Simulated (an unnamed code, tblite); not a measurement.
# The cluster LiNbO3: which spin state is lowest, part 2 of 3

Is the singlet the ground state of the cluster LiNbO3? Other spin states are computed and compared level by level.

unnamed code, Gaussian basis; as each input shows.

## Step 13: Triplet, CAM-B3LYP-D4/def2-TZVP

in.yaml reads:

```yaml
crystal:
  periodic: [false, false, false]
  atoms:
    - {symbol: Li, position_ang: [0.954147, -0.509511, 0.734293]}
    - {symbol: Nb, position_ang: [-0.894350, 0.808601, -0.334307]}
    - {symbol: O, position_ang: [-0.480254, -1.156243, -0.413095]}
    - {symbol: O, position_ang: [0.517976, -0.360008, -1.157705]}
    - {symbol: O, position_ang: [-0.097518, 1.217161, 1.170814]}
basis:
  gaussian: {orbitals: def2-TZVP, initial_orbitals: start.molden}
magnetization: {spin_polarized: true, initial_magnetization: 2}
hamiltonian: {xc: {name: CAM-B3LYP}, dispersion: d4}
scf: {omitted_lower_state_checks: [starts]}
output: {orbitals: {seedname: orbitals}}
```

Command:

```sh
$ dft run in.yaml --threads 4 --pin off --events-out ev --progress --plain --max-ram 3916MiB
```

Standard output (excerpt; [...] marks lines left out):

```text
Functional definition: CAM-B3LYP
  name "CAM-B3LYP"
  cite "Yanai, Tew & Handy, Chem. Phys. Lett. 393, 51 (2004) doi:10.1016/j.cplett.2004.06.011"
  cite "Iikura, Tsuneda, Yanai & Hirao, J. Chem. Phys. 115, 3540 (2001) doi:10.1063/1.1383587"
  cite "Becke, Phys. Rev. A 38, 3098 (1988) doi:10.1103/PhysRevA.38.3098"
  cite "Lee, Yang & Parr, Phys. Rev. B 37, 785 (1988) doi:10.1103/PhysRevB.37.785"
[...]
937 factors; their error is unknown
246 factors; integrals over basis functions are off by at most 2.4e-5 eV
[...]
mean field -7896.13750514 eV, -290.1777011198 hartree, gradient 3.8e-6 eV, S^2 2.005530; 0 other end points of the search recorded, 0 dependent functions left out
reference -7896.13762747 eV, -290.1777056151 hartree; 21, 19 occupied and 126, 128 virtual orbitals, 937 factors
Total energy: -7896.22872484 eV, -290.1810533820 hartree
Checks for a lower state left out: starts
```

Run time: 6.5 s. Hardware: 4 threads of Arm Neoverse V2, shared host; peak memory 0.57 GiB.

Report: HOMO -5.78 eV, LUMO -1.08 eV (over both spins); ⟨S²⟩ 2.006 (pure: 2.00).

## Step 14: Triplet, RPA/def2-TZVP

in.yaml: that of step 13 with these lines changed.

```diff
@@ -11,4 +11,4 @@
 magnetization: {spin_polarized: true, initial_magnetization: 2}
-hamiltonian: {xc: {name: CAM-B3LYP}, dispersion: d4}
+hamiltonian: {xc: pbe}
+correlation: {method: rpa}
 scf: {omitted_lower_state_checks: [starts]}
-output: {orbitals: {seedname: orbitals}}
```

Same command.

Standard output (excerpt; [...] marks lines left out):

```text
Functional definition: PBE
  name "PBE"
  cite "Perdew, Burke & Ernzerhof, Phys. Rev. Lett. 77, 3865 (1996) doi:10.1103/PhysRevLett.77.3865"
  parent pbe
[...]
1123 factors; integrals over basis functions are off by at most 9.9e-4 eV
[...]
mean field -7893.96635696 eV, -290.0979128957 hartree, gradient 1.7e-6 eV, S^2 2.008501; 0 other end points of the search recorded, 0 dependent functions left out
3 core orbitals not correlated: weight in the atoms' cores, before any rotation towards them, 1.000 or more for the frozen orbitals, at most 0.000 for the correlated occupied ones
reference -7848.97231662 eV, -288.4444124111 hartree; 18, 16 occupied and 126, 128 virtual orbitals, 1123 factors
Total energy: -7894.13523559 eV, -290.1041190708 hartree
Checks for a lower state left out: starts
```

Run time: 3.8 s. Hardware: 4 threads of Arm Neoverse V2, shared host.

⟨S²⟩ 2.009 (pure: 2.00).

## Step 15: Triplet less singlet

The singlet's energies are those of its earlier runs, whose logs aren't repeated here.

```
                 level  triplet less singlet (kJ/mol)     time
              GFN1-xTB                          +81.4        -
              GFN2-xTB                         +171.9        -
      PBE-D4/def2-TZVP                          -40.9    3.5 s
     BLYP-D4/def2-TZVP                          -31.9    3.5 s
   r2SCAN-D4/def2-TZVP                          -67.4    7.8 s
     PBE0-D4/def2-TZVP                          -60.5    4.8 s
  r2SCAN0-D4/def2-TZVP                          -79.5     15 s
CAM-B3LYP-D4/def2-TZVP                          -54.5    8.3 s
      B2PLYP/def2-TZVP                          -41.7    7.1 s
    PBE-QIDH/def2-TZVP                          -62.0    7.8 s
         RPA/def2-TZVP                          -10.9    7.6 s
```

Times add the two runs. Tight binding without a spin term can't rank spin states.

## Step 16: Relaxing the quintet

in.yaml reads:

```yaml
crystal:
  periodic: [false, false, false]
  atoms:
    - {symbol: Li, position_ang: [0.960339, -0.514667, 0.737075]}
    - {symbol: Nb, position_ang: [-0.926825, 0.826404, -0.358798]}
    - {symbol: O, position_ang: [-0.472897, -1.122831, -0.379108]}
    - {symbol: O, position_ang: [0.517443, -0.332892, -1.117813]}
    - {symbol: O, position_ang: [-0.078060, 1.143986, 1.118644]}
basis:
  gaussian: {orbitals: def2-TZVP}
magnetization: {spin_polarized: true, initial_magnetization: 4}
hamiltonian: {xc: {name: B3LYP}, dispersion: d4}
scf: {lower_state_search: "off"}
output: {orbitals: {seedname: orbitals}}
relax: {f_tol: 0.02, max_steps: 100}
```

The command is unchanged.

Standard output (excerpt; [...] marks lines left out):

```text
Functional definition: B3LYP
  name "B3LYP"
  cite "Stephens, Devlin, Chabalowski & Frisch, J. Phys. Chem. 98, 11623 (1994) doi:10.1021/j100096a001"
  cite "Becke, Phys. Rev. A 38, 3098 (1988) doi:10.1103/PhysRevA.38.3098"
  cite "Lee, Yang & Parr, Phys. Rev. B 37, 785 (1988) doi:10.1103/PhysRevB.37.785"
  cite "Vosko, Wilk & Nusair, Can. J. Phys. 58, 1200 (1980) doi:10.1139/p80-159"
[...]
953 factors; their error is unknown
[...]
Atom 2 at    -1.251264    -1.371600    -0.846802 Å, force    -0.001703    -0.012868    -0.005120 eV/Å
Atom 3 at     0.661268    -0.423667    -0.889744 Å, force    -0.011532     0.004314     0.004962 eV/Å
Atom 4 at     0.016628     1.139799     1.209841 Å, force    -0.001267     0.001159     0.002481 eV/Å
Dipole moment:     0.380418     0.078047     0.385100 e Å
Checks for a lower state left out: stability, starts, cluster_reference, orbital_swaps, neighbouring_geometries, increment
```

Run time: 47 s. Hardware: 4 threads of Arm Neoverse V2, shared host.

Along the way:

```
step  energy from step 1 (eV)  largest force component (eV/Å)
   1                   0.0000                          3.5708
   2                  -0.5056                          4.5226
   3                  -1.1920                          3.2492
   4                  -1.8594                          1.2537
   5                  -1.9489                          0.7072
   6                  -1.9844                          0.2897
   7                  -1.9908                          0.3553
   8                  -2.0044                          0.1306
   9                  -2.0094                          0.0573
  10                  -2.0137                          0.1127
  11                  -2.0137                          0.1163
  12                  -2.0210                          0.0474
  13                  -2.0360                          0.2273
  14                  -2.0997                          0.2827
  15                  -2.1762                          0.2807
  16                  -2.2710                          0.2329
  17                  -2.3311                          0.3699
  18                  -2.3672                          0.3885
  19                  -2.3780                          0.1055
  20                  -2.3797                          0.0370
  21                  -2.3799                          0.0129
```

Close pairs (by a distance rule), those that changed most:

```
   bond  before (Å)  after (Å)  change (Å)
 Li1–O3       1.916      3.446      +1.530
  O3–O4       1.466      2.135      +0.669
 Li1–O5       1.994      1.844      -0.149
 Nb2–O3       2.001      2.100      +0.098
 Nb2–O4       2.001      1.952      -0.050
 Nb2–O5       1.733      1.779      +0.046
 Li1–O4       1.916      1.890      -0.026
Li1–Nb2       2.561      2.573      +0.012
```

Contacts that opened: Li1–O3 1.92 to 3.45 Å, O3–O4 1.47 to 2.13 Å.

## Step 17: Quintet, first pass, PBE0-D4/def2-SVP

in.yaml reads:

```yaml
crystal:
  periodic: [false, false, false]
  atoms:
    - {symbol: Li, position_ang: [1.439963, 0.054711, 0.764102]}
    - {symbol: Nb, position_ang: [-0.866595, 0.600757, -0.237397]}
    - {symbol: O, position_ang: [-1.251264, -1.371600, -0.846802]}
    - {symbol: O, position_ang: [0.661268, -0.423667, -0.889744]}
    - {symbol: O, position_ang: [0.016628, 1.139799, 1.209841]}
basis:
  gaussian: {orbitals: def2-SVP, initial_orbitals: start.molden}
magnetization: {spin_polarized: true, initial_magnetization: 4}
hamiltonian: {xc: pbe0, dispersion: d4}
output: {orbitals: {seedname: orbitals}}
```

Same command.

Standard output (excerpt; [...] marks lines left out):

```text
Functional definition: PBE0
  name "PBE0"
  cite "Adamo & Barone, J. Chem. Phys. 110, 6158 (1999) doi:10.1063/1.478522"
  cite "Perdew, Burke & Ernzerhof, Phys. Rev. Lett. 77, 3865 (1996) doi:10.1103/PhysRevLett.77.3865"
  parent pbe
[...]
836 factors; integrals over basis functions are off by at most 8.2e-4 eV
[...]
mean field -7882.72713374 eV, -289.6848790607 hartree, gradient 2.0e-5 eV, S^2 6.020665; 7 other end points of the search recorded, 0 dependent functions left out
reference -7882.72718229 eV, -289.6848808448 hartree; 22, 18 occupied and 60, 64 virtual orbitals, 836 factors
Total energy: -7882.82540473 eV, -289.6884904529 hartree
```

It took 4.3 s on 4 threads of Arm Neoverse V2, shared host.

HOMO -4.84 eV, LUMO -4.07 eV (over both spins); ⟨S²⟩ 6.021 (pure: 6.00).

## Step 18: Quintet, GFN1-xTB

Tight binding, by tblite at 300 K electronic temperature and without a spin-polarisation term:

```python
tblite.interface.Calculator('GFN1-xTB', numbers, positions, charge=0, uhf=4).singlepoint()
```

Energy -438.4937 eV.

## Step 19: Quintet, GFN2-xTB

Tight binding, by tblite at 300 K electronic temperature and without a spin-polarisation term:

```python
tblite.interface.Calculator('GFN2-xTB', numbers, positions, charge=0, uhf=4).singlepoint()
```

Energy -384.1999 eV.

## Step 20: Quintet, PBE0-D4/def2-TZVP

in.yaml: that of step 17 with these lines changed.

```diff
@@ -9,5 +9,6 @@
 basis:
-  gaussian: {orbitals: def2-SVP, initial_orbitals: start.molden}
+  gaussian: {orbitals: def2-TZVP, initial_orbitals: start.molden}
 magnetization: {spin_polarized: true, initial_magnetization: 4}
 hamiltonian: {xc: pbe0, dispersion: d4}
+scf: {omitted_lower_state_checks: [starts]}
 output: {orbitals: {seedname: orbitals}}
```

Launched as before.

Standard output (excerpt; [...] marks lines left out):

```text
Functional definition: PBE0
  name "PBE0"
  cite "Adamo & Barone, J. Chem. Phys. 110, 6158 (1999) doi:10.1063/1.478522"
  cite "Perdew, Burke & Ernzerhof, Phys. Rev. Lett. 77, 3865 (1996) doi:10.1103/PhysRevLett.77.3865"
  parent pbe
[...]
953 factors; their error is unknown
[...]
mean field -7890.61098679 eV, -289.9746053165 hartree, gradient 3.0e-5 eV, S^2 6.021865; 0 other end points of the search recorded, 0 dependent functions left out
reference -7890.61103613 eV, -289.9746071296 hartree; 22, 18 occupied and 125, 129 virtual orbitals, 953 factors
Total energy: -7890.70925857 eV, -289.9782167377 hartree
Checks for a lower state left out: starts
```

It took 6 s on 4 threads of Arm Neoverse V2, shared host.

Report: HOMO -4.89 eV, LUMO -4.13 eV (over both spins); ⟨S²⟩ 6.022 (pure: 6.00).

## Step 21: Quintet, PBE-D4/def2-TZVP

in.yaml: that of step 20 with these lines changed.

```diff
@@ -11,3 +11,3 @@
 magnetization: {spin_polarized: true, initial_magnetization: 4}
-hamiltonian: {xc: pbe0, dispersion: d4}
+hamiltonian: {xc: pbe, dispersion: d4}
 scf: {omitted_lower_state_checks: [starts]}
```

The command is unchanged.

Standard output (excerpt; [...] marks lines left out):

```text
Functional definition: PBE
  name "PBE"
  cite "Perdew, Burke & Ernzerhof, Phys. Rev. Lett. 77, 3865 (1996) doi:10.1103/PhysRevLett.77.3865"
  parent pbe
[...]
900 factors; their error is unknown
[...]
mean field -7892.29216798 eV, -290.0363875853 hartree, gradient 4.7e-5 eV, S^2 6.012569; 0 other end points of the search recorded, 0 dependent functions left out
reference -7892.29223381 eV, -290.0363900048 hartree; 22, 18 occupied and 125, 129 virtual orbitals, 900 factors
Total energy: -7892.40953516 eV, -290.0407007499 hartree
Checks for a lower state left out: starts
```

It took 2.3 s on 4 threads of Arm Neoverse V2, shared host.

HOMO -3.52 eV, LUMO -5.97 eV (over both spins; with the spin held, an empty level of the minority spin lies below the top filled one); ⟨S²⟩ 6.013 (pure: 6.00).

## Step 22: Quintet, r2SCAN-D4/def2-TZVP

in.yaml: that of step 21 with these lines changed.

```diff
@@ -11,3 +11,3 @@
 magnetization: {spin_polarized: true, initial_magnetization: 4}
-hamiltonian: {xc: pbe, dispersion: d4}
+hamiltonian: {xc: r2scan, dispersion: d4}
 scf: {omitted_lower_state_checks: [starts]}
```

Same command.

Standard output (excerpt; [...] marks lines left out):

```text
Functional definition: r2SCAN
  name "r2SCAN"
  cite "Furness, Kaplan, Ning, Perdew & Sun, J. Phys. Chem. Lett. 11, 8208 (2020) doi:10.1021/acs.jpclett.0c02405"
  cite "Furness, Kaplan, Ning, Perdew & Sun, J. Phys. Chem. Lett. 11, 9248 (2020) doi:10.1021/acs.jpclett.0c03077"
  parent r2scan
[...]
900 factors; their error is unknown
[...]
mean field -7896.29988415 eV, -290.1836684381 hartree, gradient 1.9e-5 eV, S^2 6.022063; 0 other end points of the search recorded, 0 dependent functions left out
reference -7896.29991855 eV, -290.1836697026 hartree; 22, 18 occupied and 125, 129 virtual orbitals, 900 factors
Total energy: -7896.32494234 eV, -290.1845893098 hartree
Checks for a lower state left out: starts
```

Run time: 12 s. Hardware: 4 threads of Arm Neoverse V2, shared host.

From the report: HOMO -3.85 eV, LUMO -5.23 eV (over both spins; with the spin held, an empty level of the minority spin lies below the top filled one); ⟨S²⟩ 6.022 (pure: 6.00).

## Step 23: Quintet, BLYP-D4/def2-TZVP

in.yaml: that of step 22 with these lines changed.

```diff
@@ -11,3 +11,3 @@
 magnetization: {spin_polarized: true, initial_magnetization: 4}
-hamiltonian: {xc: r2scan, dispersion: d4}
+hamiltonian: {xc: {name: BLYP}, dispersion: d4}
 scf: {omitted_lower_state_checks: [starts]}
```

Same command.

Standard output (excerpt; [...] marks lines left out):

```text
Functional definition: BLYP
  name "BLYP"
  cite "Becke, Phys. Rev. A 38, 3098 (1988) doi:10.1103/PhysRevA.38.3098"
  cite "Lee, Yang & Parr, Phys. Rev. B 37, 785 (1988) doi:10.1103/PhysRevB.37.785"
[...]
900 factors; their error is unknown
[...]
mean field -7897.47745118 eV, -290.2269432282 hartree, gradient 1.8e-5 eV, S^2 6.012571; 0 other end points of the search recorded, 0 dependent functions left out
reference -7897.47779853 eV, -290.2269559931 hartree; 22, 18 occupied and 125, 129 virtual orbitals, 900 factors
Total energy: -7897.73534352 eV, -290.2364205972 hartree
Checks for a lower state left out: starts
```

Run time: 2.4 s. Hardware: 4 threads of Arm Neoverse V2, shared host.

HOMO -3.39 eV, LUMO -5.92 eV (over both spins; with the spin held, an empty level of the minority spin lies below the top filled one); ⟨S²⟩ 6.013 (pure: 6.00).

## Step 24: Quintet, r2SCAN0-D4/def2-TZVP

in.yaml: that of step 23 with these lines changed.

```diff
@@ -11,3 +11,3 @@
 magnetization: {spin_polarized: true, initial_magnetization: 4}
-hamiltonian: {xc: {name: BLYP}, dispersion: d4}
+hamiltonian: {xc: {name: r2SCAN0}, dispersion: d4}
 scf: {omitted_lower_state_checks: [starts]}
```

The command is unchanged.

Standard output (excerpt; [...] marks lines left out):

```text
Functional definition: r2SCAN0
  name "r2SCAN0"
  cite "Bursch, Neugebauer, Ehlert & Grimme, J. Chem. Phys. 156, 134105 (2022) doi:10.1063/5.0086040"
  cite "Furness, Kaplan, Ning, Perdew & Sun, J. Phys. Chem. Lett. 11, 8208 (2020) doi:10.1021/acs.jpclett.0c02405"
  cite "Furness, Kaplan, Ning, Perdew & Sun, J. Phys. Chem. Lett. 11, 9248 (2020) doi:10.1021/acs.jpclett.0c03077"
  parent r2scan
[...]
953 factors; their error is unknown
[...]
mean field -7893.57936448 eV, -290.0836911843 hartree, gradient 2.1e-5 eV, S^2 6.029914; 0 other end points of the search recorded, 0 dependent functions left out
reference -7893.57939041 eV, -290.0836921372 hartree; 22, 18 occupied and 125, 129 virtual orbitals, 953 factors
Total energy: -7893.61003742 eV, -290.0848183940 hartree
Checks for a lower state left out: starts
```

It took 13 s on 4 threads of Arm Neoverse V2, shared host; peak memory 0.6 GiB.

Report: HOMO -5.14 eV, LUMO -3.50 eV (over both spins); ⟨S²⟩ 6.030 (pure: 6.00).

[end of part 2 of 3]
